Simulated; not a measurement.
# Si: B on a Si site, part 3 of 3

What does B on a Si site do to the electrons of Si? The defect is relaxed in a supercell and its densities are compared with the perfect crystal's.

DFT PBE, scalar-relativistic, plane waves, PAW. The steps go on from the part before.

## 6. The defect with charge -1

The input, input.yaml:

```yaml
crystal:
  lattice:
    - [6.650888, 6.650889, 3.844771]
    - [-9.976333, 3.325444, 1.922386]
    - [3.325444, -9.976333, 9.611928]
  atoms:
    - { symbol: B, position: [0.1335455364, 0.9534867681, 0.9548534259], spin: 0.2 }
    - { symbol: Si, position: [0.3792797584, 0.7071144604, 0.7064757953] }
    - { symbol: Si, position: [0.1341974708, 0.7024607602, 0.2037736411] }
    - { symbol: Si, position: [0.6334829664, 0.4533935169, 0.4548766203] }
    - { symbol: Si, position: [0.8849458055, 0.2040505774, 0.2021857015] }
    - { symbol: Si, position: [0.3867804178, 0.4553017576, 0.9550937516] }
    - { symbol: Si, position: [0.6360475582, 0.2041383507, 0.7058079719] }
    - { symbol: Si, position: [0.1333485539, 0.4555695343, 0.4541898504] }
    - { symbol: Si, position: [0.3806581372, 0.1980156329, 0.1997537491] }
    - { symbol: Si, position: [0.1339045186, 0.2057572692, 0.7050581486] }
    - { symbol: Si, position: [0.8845608464, 0.9546197666, 0.4522978693] }
    - { symbol: Si, position: [0.6321879259, 0.9576965648, 0.9565568129] }
    - { symbol: Si, position: [0.8886549598, 0.708450235, 0.7099610565] }
    - { symbol: Si, position: [0.382915535, 0.9542889069, 0.4569636386] }
    - { symbol: Si, position: [0.63263083, 0.7070663301, 0.2037204532] }
    - { symbol: Si, position: [0.8817156679, 0.4527892656, 0.9548868271] }
    - { symbol: Si, position: [0.1146305901, 0.5361959707, 0.0454748432] }
    - { symbol: Si, position: [0.3683744374, 0.2974110739, 0.794588464] }
    - { symbol: Si, position: [0.6172033294, 0.0446420083, 0.5458663162] }
    - { symbol: Si, position: [0.1169213666, 0.2933704122, 0.2951150291] }
    - { symbol: Si, position: [0.3383602216, 0.0358753712, 0.0343045731], spin: 0.2 }
    - { symbol: Si, position: [0.1166505252, 0.0473260429, 0.5448334941] }
    - { symbol: Si, position: [0.8685436727, 0.7985534069, 0.2906158482] }
    - { symbol: Si, position: [0.6141080258, 0.7960188103, 0.7966576854] }
    - { symbol: Si, position: [0.8681111203, 0.5492871276, 0.5478020608] }
    - { symbol: Si, position: [0.3657790628, 0.7944570951, 0.2970722916] }
    - { symbol: Si, position: [0.6219989838, 0.5517494008, 0.0444313821] }
    - { symbol: Si, position: [0.1181739808, 0.8156686273, 0.814530315], spin: 0.2 }
    - { symbol: Si, position: [0.3657610736, 0.5462436571, 0.5472724401] }
    - { symbol: Si, position: [0.8684698744, 0.2908393956, 0.7978741672] }
    - { symbol: Si, position: [0.6153253438, 0.2950910063, 0.2930219254] }
    - { symbol: Si, position: [0.869210078, 0.0420259185, 0.0435411117] }
    - { symbol: Si, position: [0.0586311096, 0.1142665417, 0.9529529946], spin: 0.2 }
    - { symbol: Si, position: [0.2879445637, 0.8863052704, 0.7106706609] }
    - { symbol: Si, position: [0.5449076112, 0.634259958, 0.4555694186] }
    - { symbol: Si, position: [0.0477942265, 0.8825910437, 0.1979440317] }
    - { symbol: Si, position: [0.2930362607, 0.6327451825, 0.9562035119] }
    - { symbol: Si, position: [0.0440103347, 0.6357188476, 0.4552086085] }
    - { symbol: Si, position: [0.7949816404, 0.3845402374, 0.2041358161] }
    - { symbol: Si, position: [0.5479866138, 0.3847694913, 0.7054856005] }
    - { symbol: Si, position: [0.79478001, 0.1349852627, 0.4545775791] }
    - { symbol: Si, position: [0.2963556714, 0.3829465643, 0.2041981555] }
    - { symbol: Si, position: [0.535340682, 0.1334253164, 0.9571990926] }
    - { symbol: Si, position: [0.0442052781, 0.3870379274, 0.7073382848] }
    - { symbol: Si, position: [0.2954674806, 0.1340931424, 0.4548767253] }
    - { symbol: Si, position: [0.7955682922, 0.8846316747, 0.7056074341] }
    - { symbol: Si, position: [0.5408223326, 0.8862018459, 0.2044903371] }
    - { symbol: Si, position: [0.8039996818, 0.6403135791, 0.9556690354] }
    - { symbol: Si, position: [0.1998822707, 0.6215786995, 0.7990688074] }
    - { symbol: Si, position: [0.4555778276, 0.3660134548, 0.5455508579] }
    - { symbol: Si, position: [0.7052112282, 0.1161378534, 0.294033043] }
    - { symbol: Si, position: [0.2061746545, 0.3561354595, 0.041773745] }
    - { symbol: Si, position: [0.4556295672, 0.1161356721, 0.7951487494] }
    - { symbol: Si, position: [0.2063010169, 0.1134050872, 0.2937608894] }
    - { symbol: Si, position: [0.9776936179, 0.8725535302, 0.034002214], spin: 0.2 }
    - { symbol: Si, position: [0.7075770174, 0.865501399, 0.5443226241] }
    - { symbol: Si, position: [0.954460424, 0.617294643, 0.2943490673] }
    - { symbol: Si, position: [0.4461102252, 0.8683708, 0.0449330985] }
    - { symbol: Si, position: [0.7061686831, 0.6172671732, 0.7960524323] }
    - { symbol: Si, position: [0.2034450486, 0.8671483566, 0.5482403102] }
    - { symbol: Si, position: [0.4562199903, 0.6151396772, 0.2947444945] }
    - { symbol: Si, position: [0.9550430299, 0.3665836368, 0.5461451802] }
    - { symbol: Si, position: [0.7009701644, 0.365210025, 0.0446741683] }
    - { symbol: Si, position: [0.9611748123, 0.1130297489, 0.7982260197] }
magnetization:
  spin_polarized: true
total_charge: -1
basis:
  ecutwfc: 420
  fft_grid_basis: typed
kpoints:
  mp_grid: { grid: [1, 1, 1] }
hamiltonian:
  xc: pbe
  pseudopotentials: { kind: paw }
scf:
  occupations: { method: gaussian, width: 0.05 }
output:
  forces: true
  stress: false
  eigenvalues: true
  bader: true
  write_density: true
  volumetric_format: npy
  populations: true
```

The run is started by

```sh
$ dft run input.yaml --threads 4 --pin off --max-ram 10240MiB --backend cpu --events-out ev --progress --plain --runs-dir out
```

Output, shortened:

```text
Warning: RAYON_NUM_THREADS=4 ignored (pool sized by the plan → 4); use --threads N
[...]
Pseudopotentials: kind: paw
Pseudopotential: B, paw, valence charge 3, recommended cutoff 420 eV (normal), B.paw
Pseudopotential: Si, paw, valence charge 4, recommended cutoff 420 eV (normal), Si.paw
Functional definition: PBE
[...]
Crystal: 64 atoms, lattice volume = 1360.567 Å³
Basis set: ecut = 420 eV, 26559 PW (Γ), exchange–correlation on 144×144×192 points (8 copies of the dense FFT grid, shifted against one another)
[...]
WARN: the starting moments were not kept: the SCF closed with an absolute magnetisation of 3.9e-5 μB, where they sum to 1 μB in size (5 sites). That is at most 0.1 of that sum. Measured as dr2_m measures the in/out step, that magnetisation stands 1.8e-11 eV from none, at or under the [...]
    50     Si     -0.0209     0.0001     0.0000
    51     Si     -0.0217     0.0007     0.0000
    52     Si     -0.0307     0.0024     0.0000
    53     Si     -0.0225     0.0008     0.0000
    54     Si      0.3796     0.0118     0.0000
    55     Si     -0.0167     0.0008     0.0000
    56     Si     -0.0233     0.0000     0.0000
    57     Si     -0.0240     0.0025     0.0000
    58     Si     -0.0198     0.0009     0.0000
    59     Si     -0.0266     0.0014     0.0000
    60     Si     -0.0160     0.0001     0.0000
    61     Si     -0.0269     0.0010     0.0000
    62     Si     -0.0239     0.0001     0.0000
    63     Si     -0.0290     0.0000     0.0000
  estimated error of the sums over rays = 4.6e-4 e
```

Run time: 3.9 min. Hardware: 4 threads of Arm Neoverse V2, shared host; peak memory 1.8 GiB.

## 7. What came out

The summary covers parts 1 to 3.

```
                                quantity                                    value
gap of the perfect supercell on its mesh                                  1.31 eV
                          neutral defect  moment 0.00 μB, largest force 0.03 eV/Å
                               charge -1  moment 0.00 μB, largest force 0.21 eV/Å
```

The state is spread through the supercell, as for a shallow or band-like state: about 10 % lies on the atoms within 3.2 Å of the site, which are 10 % of all atoms. Its character is Si 3p (over 95 %). In a cell this small the defect feels its images, so levels broaden into bands. A semilocal functional narrows the host's gap and tends to spread defect states.
